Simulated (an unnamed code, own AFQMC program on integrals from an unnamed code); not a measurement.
# ZrN₃ (quartet): quantum Monte Carlo beside coupled cluster at distance Zr1–N3 = 1.393 Å, def2-SVP

Aim: compute ZrN₃ (quartet) with auxiliary-field quantum Monte Carlo on the same integrals as coupled cluster, and set the energies side by side.

Computed with the unnamed code, Gaussian basis, and an in-house AFQMC program on its integrals; all values are calculated. Level: def2-SVP, frozen cores.

Plan: CCSD(T) on ROHF; PBE (unrestricted); r2SCAN (unrestricted); PBE0 (unrestricted); B3LYP (unrestricted); wB97M-V (unrestricted); B2PLYP (unrestricted); Phaseless AFQMC, CISD trial on ROHF; CCSD(T) on UHF; Phaseless AFQMC, CISD trial on UHF.

3 further runs of the same task are left out: 3 that didn't finish.

**1. The geometry**

The geometry derives from a PBE0/def2-TZVP stationary point (not a proven minimum). One bond is set to the value named and the two fragments are kept rigid. No spin-orbit coupling is included. Elements past krypton take def2 core potentials.

4 atoms, charge 0, spin multiplicity 4.

Atoms are counted from 1 here; the program's logs count them from 0.

Bond lengths: Zr1–N3 1.393 Å, N2–N4 1.139 Å.

**2. CCSD(T) on ROHF**

Input file in.yaml:

```yaml
crystal:
  periodic: [false, false, false]
  atoms:
    - {symbol: Zr, position_ang: [0.000000, -0.243366, 0.387142]}
    - {symbol: N, position_ang: [0.569668, 0.308016, -1.797302]}
    - {symbol: N, position_ang: [0.000000, 0.968981, 1.073191]}
    - {symbol: N, position_ang: [-0.569668, 0.308016, -1.797302]}
basis:
  gaussian: {orbitals: def2-SVP}
magnetization: {spin_polarized: false, initial_magnetization: 3}
correlation: {method: ccsd_t, electrons: outside_noble_gas, hamiltonian_folder: ham}
```

Command:

```
$ dft run in.yaml --threads 1 --pin off --events-out ev --progress --plain --max-ram 16896MiB --backend cuda --devices 0, --max-vram 18GiB
```

The log of the run:

```text
Functional definition: HF
  name "HF"
  cite "Fock, Z. Phys. 61, 126 (1930) doi:10.1007/BF01340294"
  parent pbe
  exchange = exact_x
  correlation = 0
756 factors; integrals over basis functions are off by at most 1.6e-3 eV
mean field evaluation 1: about -5694.9109 eV, gradient 3.8e1 eV
mean field evaluation 2: about -5694.9294 eV, gradient 3.8e1 eV
mean field evaluation 4: about -5698.8796 eV, gradient 2.9e0 eV
mean field evaluation 8: about -5698.9239 eV, gradient 1.6e-1 eV
mean field evaluation 16: about -5698.2099 eV, gradient 2.0e0 eV
mean field evaluation 32: about -5694.8822 eV, gradient 4.0e1 eV
mean field evaluation 64: about -5697.9578 eV, gradient 4.4e0 eV
mean field evaluation 96: about -5698.6427 eV, gradient 5.4e-1 eV
mean field evaluation 128: about -5697.8803 eV, gradient 9.3e-2 eV
mean field evaluation 160: about -5697.1925 eV, gradient 4.3e-3 eV
mean field evaluation 192: about -5697.2853 eV, gradient 1.7e-2 eV
mean field evaluation 224: about -5696.6574 eV, gradient 7.4e-1 eV
mean field -5698.92675551 eV, -209.4316953936 hartree, gradient 2.1e-6 eV, S^2 3.750000; 11 other end points of the search recorded, 0 dependent functions left out
mean field evaluation 256: about -5698.2449 eV, gradient 4.5e0 eV
determinant -5698.92675551 eV, -209.4316953936 hartree, with singles and doubles -5713.45186131 eV, -209.9654831865 hartree
determinant -5697.88152062 eV, -209.3932837201 hartree, with singles and doubles -5712.25916400 eV, -209.9216523686 hartree
determinant -5697.28527559 eV, -209.3713721192 hartree, with singles and doubles -5711.82719816 eV, -209.9057779170 hartree
determinant -5697.19251096 eV, -209.3679630820 hartree, with singles and doubles -5711.45534452 eV, -209.8921125477 hartree
determinant -5697.06885086 eV, -209.3634186572 hartree, with singles and doubles -5711.39341498 eV, -209.8898366792 hartree
7 core orbitals not correlated: weight in the atoms' cores, before any rotation towards them, 0.911 or more for the frozen orbitals, at most 0.076 for the correlated occupied ones
reference -5698.92675551 eV, -209.4316953936 hartree; 11, 8 occupied and 55, 58 virtual orbitals, 756 factors
second order -14.24564861 eV of doubles, -0.11270297 eV of singles
cycle   1  -14.52534769 eV  change   -2.4e-4 eV  update   6.8e-3
cycle   2  -14.52714940 eV  change   -1.8e-3 eV  update   5.9e-3
cycle   3  -14.52560174 eV  change    1.5e-3 eV  update   4.6e-3
cycle   4  -14.52554345 eV  change    5.8e-5 eV  update   2.6e-3
cycle   5  -14.53087478 eV  change   -5.3e-3 eV  update   1.1e-3
cycle   6  -14.53212541 eV  change   -1.3e-3 eV  update   6.7e-4
cycle   7  -14.53120152 eV  change    9.2e-4 eV  update   3.9e-4
cycle   8  -14.53086782 eV  change    3.3e-4 eV  update   2.0e-4
cycle   9  -14.53084099 eV  change    2.7e-5 eV  update   1.1e-4
cycle  10  -14.53090383 eV  change   -6.3e-5 eV  update   6.7e-5
cycle  11  -14.53095314 eV  change   -4.9e-5 eV  update   4.3e-5
cycle  12  -14.53090507 eV  change    4.8e-5 eV  update   2.7e-5
cycle  13  -14.53090560 eV  change   -5.4e-7 eV  update   1.1e-5
perturbative correction -0.60998856 eV, -0.0224166662 hartree
Total energy: -5714.06764967 eV, -209.9881129913 hartree
```

Run time: 4.9 s. Hardware: 1 × NVIDIA H100 80GB HBM3 with 1 thread of AMD EPYC 7R13 (Zen 3), shared host; peak host memory 0.84 GiB.

From the report: correlation -15.1409 eV; T1 0.037; largest double amplitude 0.05.

This run also writes the integrals to the folder ham.

**3. PBE (unrestricted)**

in.yaml: that of step 2 with these lines changed.

```diff
@@ -9,3 +9,4 @@
   gaussian: {orbitals: def2-SVP}
-magnetization: {spin_polarized: false, initial_magnetization: 3}
-correlation: {method: ccsd_t, electrons: outside_noble_gas, hamiltonian_folder: ham}
+magnetization: {spin_polarized: true, initial_magnetization: 3}
+hamiltonian: {xc: {name: PBE}}
+output: {orbitals: {seedname: orbitals}}
```

Command:

```
$ dft run in.yaml --threads 1 --pin off --events-out ev --progress --plain --max-ram 5632MiB --backend cpu
```

The log of the run:

```text
Functional definition: PBE
  name "PBE"
  cite "Perdew, Burke & Ernzerhof, Phys. Rev. Lett. 77, 3865 (1996) doi:10.1103/PhysRevLett.77.3865"
  parent pbe
  parameter kappa = 0.804
  parameter beta = 0.06672455060314922
  exchange = pbe_x(kappa = kappa, mu = beta*pi^2/3)
  correlation = pbe_c(beta = beta)
794 factors; their error is unknown
mean field evaluation 1: about -5715.4837 eV, gradient 5.9e1 eV
mean field evaluation 2: about -5376.5323 eV, gradient 2.2e2 eV
mean field evaluation 4: about -5693.5036 eV, gradient 7.4e1 eV
mean field evaluation 8: about -5733.3916 eV, gradient 2.3e0 eV
mean field evaluation 16: about -5733.3829 eV, gradient 1.6e-2 eV
mean field evaluation 32: about -5732.1631 eV, gradient 9.3e-5 eV
mean field evaluation 64: about -5731.0441 eV, gradient 6.8e-4 eV
mean field evaluation 96: about -5731.9925 eV, gradient 3.3e0 eV
mean field -5733.38287142 eV, -210.6979342981 hartree, gradient 6.4e-5 eV, S^2 3.752621; 8 other end points of the search recorded, 0 dependent functions left out
reference -5733.38292904 eV, -210.6979364158 hartree; 18, 15 occupied and 55, 58 virtual orbitals, 794 factors
Total energy: -5733.38292904 eV, -210.6979364158 hartree
```

Run time: 14 s. Hardware: 1 thread of AMD EPYC 7R13 (Zen 3), shared host; peak memory 0.72 GiB.

From the report: ⟨S²⟩ of the determinant 3.753 (pure quartet: 3.75).

**4. r2SCAN (unrestricted)**

in.yaml: that of step 3 with these lines changed.

```diff
@@ -10,3 +10,2 @@
 magnetization: {spin_polarized: true, initial_magnetization: 3}
-hamiltonian: {xc: {name: PBE}}
-output: {orbitals: {seedname: orbitals}}
+hamiltonian: {xc: {name: r2SCAN}}
```

The command is unchanged.

The log of the run:

```text
Functional definition: r2SCAN
  name "r2SCAN"
  cite "Furness, Kaplan, Ning, Perdew & Sun, J. Phys. Chem. Lett. 11, 8208 (2020) doi:10.1021/acs.jpclett.0c02405"
  cite "Furness, Kaplan, Ning, Perdew & Sun, J. Phys. Chem. Lett. 11, 9248 (2020) doi:10.1021/acs.jpclett.0c03077"
  parent r2scan
  parameter k0 = 0.174
  parameter k1 = 0.065
  parameter a1 = 4.9479
  exchange = r2scan_x(k0 = k0, k1 = k1, a1 = a1)
  correlation = r2scan_c
794 factors; their error is unknown
mean field evaluation 1: about -5720.0554 eV, gradient 5.5e1 eV
mean field evaluation 2: about -5464.2194 eV, gradient 2.0e2 eV
mean field evaluation 4: about -5711.3407 eV, gradient 5.4e1 eV
mean field evaluation 8: about -5736.0628 eV, gradient 7.1e-1 eV
mean field evaluation 16: about -5736.0308 eV, gradient 6.5e-3 eV
mean field evaluation 32: about -5734.8303 eV, gradient 2.9e-5 eV
mean field evaluation 64: about -5734.8728 eV, gradient 6.9e-1 eV
mean field -5736.03080633 eV, -210.7952441114 hartree, gradient 6.7e-5 eV, S^2 3.755404; 7 other end points of the search recorded, 0 dependent functions left out
reference -5736.03084758 eV, -210.7952456272 hartree; 18, 15 occupied and 55, 58 virtual orbitals, 794 factors
Total energy: -5736.03084758 eV, -210.7952456272 hartree
```

Wall time 22 s (1 thread of AMD EPYC 7R13 (Zen 3), shared host); peak memory 1.6 GiB.

From the report: ⟨S²⟩ of the determinant 3.755 (pure quartet: 3.75).

**5. PBE0 (unrestricted)**

in.yaml: that of step 4 with these lines changed.

```diff
@@ -10,2 +10,3 @@
 magnetization: {spin_polarized: true, initial_magnetization: 3}
-hamiltonian: {xc: {name: r2SCAN}}
+hamiltonian: {xc: {name: PBE0}}
+output: {orbitals: {seedname: orbitals}}
```

The command is unchanged.

The log of the run:

```text
Functional definition: PBE0
  name "PBE0"
  cite "Adamo & Barone, J. Chem. Phys. 110, 6158 (1999) doi:10.1063/1.478522"
  cite "Perdew, Burke & Ernzerhof, Phys. Rev. Lett. 77, 3865 (1996) doi:10.1103/PhysRevLett.77.3865"
  parent pbe
  parameter a = 0.25
  parameter kappa = 0.804
  parameter beta = 0.06672455060314922
  exchange = (1 - a)*pbe_x(kappa = kappa, mu = beta*pi^2/3) + a*exact_x
  correlation = pbe_c(beta = beta)
756 factors; integrals over basis functions are off by at most 1.6e-3 eV
mean field evaluation 1: about -5717.4536 eV, gradient 5.2e1 eV
mean field evaluation 2: about -5529.0883 eV, gradient 1.8e2 eV
mean field evaluation 4: about -5713.0823 eV, gradient 5.4e1 eV
mean field evaluation 8: about -5732.1839 eV, gradient 1.2e0 eV
mean field evaluation 16: about -5732.4031 eV, gradient 3.6e-2 eV
mean field evaluation 32: about -5732.4031 eV, gradient 2.4e-5 eV
mean field evaluation 64: about -5732.4031 eV, gradient 5.8e-6 eV
mean field -5732.40314698 eV, -210.6619300892 hartree, gradient 5.8e-6 eV, S^2 3.755300; 6 other end points of the search recorded, 0 dependent functions left out
reference -5732.40319168 eV, -210.6619317319 hartree; 18, 15 occupied and 55, 58 virtual orbitals, 756 factors
Total energy: -5732.40319168 eV, -210.6619317319 hartree
```

It took 14 s on 1 thread of AMD EPYC 7R13 (Zen 3), shared host; peak memory 1.6 GiB.

From the report: ⟨S²⟩ of the determinant 3.755 (pure quartet: 3.75).

**6. B3LYP (unrestricted)**

in.yaml: that of step 5 with these lines changed.

```diff
@@ -10,3 +10,2 @@
 magnetization: {spin_polarized: true, initial_magnetization: 3}
-hamiltonian: {xc: {name: PBE0}}
-output: {orbitals: {seedname: orbitals}}
+hamiltonian: {xc: {name: B3LYP}}
```

Launched as before.

The log of the run:

```text
Functional definition: B3LYP
  name "B3LYP"
  cite "Stephens, Devlin, Chabalowski & Frisch, J. Phys. Chem. 98, 11623 (1994) doi:10.1021/j100096a001"
  cite "Becke, Phys. Rev. A 38, 3098 (1988) doi:10.1103/PhysRevA.38.3098"
  cite "Lee, Yang & Parr, Phys. Rev. B 37, 785 (1988) doi:10.1103/PhysRevB.37.785"
  cite "Vosko, Wilk & Nusair, Can. J. Phys. 58, 1200 (1980) doi:10.1139/p80-159"
  parameter a0 = 0.2
  parameter ax = 0.72
  parameter ac = 0.81
  exchange = (1 - a0 - ax)*slater_x + ax*b88_x + a0*exact_x
  correlation = (1 - ac)*vwn_rpa_c + ac*lyp_c
756 factors; integrals over basis functions are off by at most 1.6e-3 eV
mean field evaluation 1: about -5721.0203 eV, gradient 5.6e1 eV
mean field evaluation 2: about -5483.2018 eV, gradient 2.0e2 eV
mean field evaluation 4: about -5707.7998 eV, gradient 6.4e1 eV
mean field evaluation 8: about -5737.7118 eV, gradient 1.3e0 eV
mean field evaluation 16: about -5737.8877 eV, gradient 6.5e-3 eV
mean field evaluation 32: about -5736.5353 eV, gradient 7.2e-1 eV
mean field -5737.88769961 eV, -210.8634836806 hartree, gradient 3.3e-5 eV, S^2 3.754078; 4 other end points of the search recorded, 0 dependent functions left out
reference -5737.88793369 eV, -210.8634922831 hartree; 18, 15 occupied and 55, 58 virtual orbitals, 756 factors
Total energy: -5737.88793369 eV, -210.8634922831 hartree
```

It took 13 s on 1 thread of AMD EPYC 7R13 (Zen 3), shared host; peak memory 1.6 GiB.

From the report: ⟨S²⟩ of the determinant 3.754 (pure quartet: 3.75).

**7. wB97M-V (unrestricted)**

in.yaml: that of step 6 with these lines changed.

```diff
@@ -10,2 +10,3 @@
 magnetization: {spin_polarized: true, initial_magnetization: 3}
-hamiltonian: {xc: {name: B3LYP}}
+hamiltonian: {xc: {name: wB97M-V}}
+output: {orbitals: {seedname: orbitals}}
```

The command is unchanged.

The log of the run:

```text
Functional definition: wB97M-V
  name "wB97M-V"
  cite "Mardirossian & Head-Gordon, J. Chem. Phys. 144, 214110 (2016) doi:10.1063/1.4952647"
  cite "Becke, J. Chem. Phys. 107, 8554 (1997) doi:10.1063/1.475007"
  cite "Vydrov & Van Voorhis, J. Chem. Phys. 133, 244103 (2010) doi:10.1063/1.3521275"
  # Of w^i u^j: cxij and so on, Table III.
  parameter omega = 0.3/bohr
  parameter cx = 0.15
  parameter cx01 = 1.007
  parameter cx10 = 0.259
  parameter css00 = 0.443
  parameter css04 = -1.437
  parameter css10 = -4.535
  parameter css20 = -3.390
  parameter css43 = 4.278
  parameter cos00 = 1.000
  parameter cos10 = 1.358
  parameter cos20 = 2.924
  parameter cos21 = -8.812
  parameter cos60 = -1.390
  parameter cos61 = 9.142
  parameter b = 6.0
  parameter c = 0.01
  gx(w, u) = 1 - cx + cx01*u + cx10*w
  gss(w, u) = css00 + css04*u^4 + css10*w + css20*w^2 + css43*w^4*u^3
  gos(w, u) = cos00 + cos10*w + (cos20 + cos21*u)*w^2 + (cos60 + cos61*u)*w^6
  exchange = spin_sum(e_x_unif_sr(omega)*gx(b97_w, b97_u_x)) + cx*exact_x_sr(omega) + exact_x_lr(omega)
  correlation = spin_sum(e_c_pw_mod_same_spin*gss(b97_w, b97_u_same))
      + integral(e_c_pw_mod_opposite_spin*gos(b97_w_opposite, b97_u_opposite)) + vv10(b, c)
756 factors; integrals over basis functions are off by at most 1.6e-3 eV
178 factors; integrals over basis functions are off by at most 1.7e-5 eV
mean field evaluation 1: about -5727.3275 eV, gradient 3.9e1 eV
mean field evaluation 2: about -5722.2237 eV, gradient 5.4e1 eV
mean field evaluation 4: about -5733.8218 eV, gradient 1.4e0 eV
mean field evaluation 8: about -5733.9832 eV, gradient 1.8e-1 eV
mean field evaluation 16: about -5733.9872 eV, gradient 2.0e-2 eV
mean field evaluation 32: about -5733.9873 eV, gradient 6.2e-5 eV
mean field -5733.98730622 eV, -210.7201468673 hartree, gradient 3.6e-5 eV, S^2 3.754693; 4 other end points of the search recorded, 0 dependent functions left out
reference -5733.98736339 eV, -210.7201489682 hartree; 18, 15 occupied and 55, 58 virtual orbitals, 756 factors
Total energy: -5733.98736339 eV, -210.7201489682 hartree
```

Wall time 22 s (1 thread of AMD EPYC 7R13 (Zen 3), shared host); peak memory 1.6 GiB.

From the report: ⟨S²⟩ of the determinant 3.755 (pure quartet: 3.75).

**8. B2PLYP (unrestricted)**

in.yaml: that of step 7 with these lines changed.

```diff
@@ -10,3 +10,3 @@
 magnetization: {spin_polarized: true, initial_magnetization: 3}
-hamiltonian: {xc: {name: wB97M-V}}
-output: {orbitals: {seedname: orbitals}}
+hamiltonian: {xc: {name: B2PLYP}}
+correlation: {electrons: outside_noble_gas}
```

Launched as before.

The log of the run:

```text
Functional definition: B2PLYP
  name "B2PLYP"
  cite "Grimme, J. Chem. Phys. 124, 034108 (2006) doi:10.1063/1.2148954"
  cite "Becke, Phys. Rev. A 38, 3098 (1988) doi:10.1103/PhysRevA.38.3098"
  cite "Lee, Yang & Parr, Phys. Rev. B 37, 785 (1988) doi:10.1103/PhysRevB.37.785"
  parameter a = 0.53
  parameter c = 0.27
  exchange = (1 - a)*b88_x + a*exact_x
  correlation = (1 - c)*lyp_c + c*(mp2_os + mp2_ss)
756 factors; integrals over basis functions are off by at most 1.6e-3 eV
mean field evaluation 1: about -5710.4904 eV, gradient 4.7e1 eV
mean field evaluation 2: about -5710.9831 eV, gradient 4.6e1 eV
mean field evaluation 4: about -5719.5555 eV, gradient 2.0e1 eV
mean field evaluation 8: about -5723.8682 eV, gradient 2.7e0 eV
mean field evaluation 16: about -5724.0397 eV, gradient 4.8e-2 eV
mean field evaluation 32: about -5724.0402 eV, gradient 7.8e-5 eV
mean field evaluation 64: about -5724.0340 eV, gradient 3.4e-1 eV
mean field evaluation 96: about -5694.7298 eV, gradient 2.3e1 eV
mean field -5724.04018937 eV, -210.3545970655 hartree, gradient 8.5e-6 eV, S^2 3.759535; 4 other end points of the search recorded, 0 dependent functions left out
7 core orbitals not correlated: weight in the atoms' cores, before any rotation towards them, 0.917 or more for the frozen orbitals, at most 0.049 for the correlated occupied ones
reference -5724.04033553 eV, -210.3546024367 hartree; 11, 8 occupied and 55, 58 virtual orbitals, 756 factors
second order -17.95082194 eV of doubles, -0.00000000 eV of singles
Total energy: -5728.88705745 eV, -210.5327161822 hartree
```

It took 19 s on 1 thread of AMD EPYC 7R13 (Zen 3), shared host; peak memory 1.6 GiB.

From the report: ⟨S²⟩ of the determinant 3.760 (pure quartet: 3.75).

**9. Phaseless AFQMC, CISD trial on ROHF**

It reads the integrals that the CCSD(T) run on this determinant wrote.

Command:

```
$ afqmc ham --method phaseless --trial cisd --walkers 4000 --populations 20 --least-time 60 --time-step 0.005 --steps-per-block 50 --equilibration-blocks 40 --max-blocks 4000 --target-error 0.00026 --factor-cut 1e-05 --start spin_pure --seed 2835 --release-times 0.24,0.6,1.2,1.8,2.6 --release-step 0.04 --release-every 4 --taylor-order 6
```

The log of the run:

```text
orbitals 66  electrons 11 8  factors 582 of 756
reference energy -209.43169539 Eh
CCSD correlation -0.53400135 Eh in 20 cycles, weight of the determinant in the CISD state 0.7921
energy of the start -209.965652 Eh
 block  time / (1/Eh)  mean weight  energy / Eh
     1     0.250  0.9998  -209.952142
     2     0.500  0.9999  -209.962908
     3     0.750  0.9993  -209.971753
     4     1.000  1.0001  -209.977493
     5     1.250  1.0000  -209.979682
     6     1.500  0.9994  -209.982608
     7     1.750  1.0001  -209.985391
     8     2.000  1.0001  -209.989915
     9     2.250  0.9998  -209.989417
    10     2.500  0.9997  -209.990139
    13     3.250  0.9998  -209.989687
    17     4.250  0.9994  -209.989997
    21     5.250  0.9996  -209.990202
    25     6.250  1.0005  -209.987470
    29     7.250  1.0001  -209.992379
    33     8.250  0.9998  -209.990058
    37     9.250  1.0001  -209.990872
    41    10.250  1.0002  -209.989433
    45    11.250  1.0003  -209.990790
    49    12.250  1.0003  -209.987044
    53    13.250  1.0002  -209.988827
    57    14.250  1.0003  -209.990389
    61    15.250  1.0003  -209.991229
    65    16.250  0.9998  -209.991708
    69    17.250  1.0005  -209.990021
    73    18.250  1.0002  -209.993859
    77    19.250  0.9998  -209.992654
    81    20.250  1.0001  -209.989877
    85    21.250  1.0001  -209.990628
    89    22.250  0.9997  -209.992505
    93    23.250  1.0001  -209.989856
    97    24.250  0.9995  -209.989168
   101    25.250  1.0000  -209.989890
   105    26.250  0.9994  -209.990663
   109    27.250  1.0000  -209.990228
   113    28.250  1.0001  -209.988001
   117    29.250  1.0003  -209.989980
   121    30.250  1.0002  -209.988814
   125    31.250  0.9997  -209.988258
   129    32.250  1.0006  -209.991216
   133    33.250  1.0002  -209.987580
   137    34.250  1.0006  -209.988997
   141    35.250  1.0001  -209.989080
   145    36.250  0.9999  -209.987902
   149    37.250  0.9996  -209.989045
   153    38.250  1.0005  -209.992959
   157    39.250  1.0005  -209.988126
   161    40.250  1.0001  -209.989304
   165    41.250  1.0003  -209.988863
error from the spread of 20 populations
released: time / (1/Eh)  energy / Eh  error  mean overlap
  0.24  -209.989836  0.000349  0.9993
  0.60  -209.990373  0.000245  0.9995
  1.20  -209.990520  0.000480  0.9950
  1.80  -209.990604  0.000599  0.9877
  2.60  -209.990840  0.000879  0.9893
energy -209.989820 +/- 0.000340 Eh
```

Hardware: 1 × NVIDIA H100 80GB HBM3 with 2 threads of AMD EPYC 7R13 (Zen 3), shared host.

Energy -5714.1141 ± 0.0092 eV. Caveats: constraint bias not in the error.

(Part 1 of 2 ends here.)
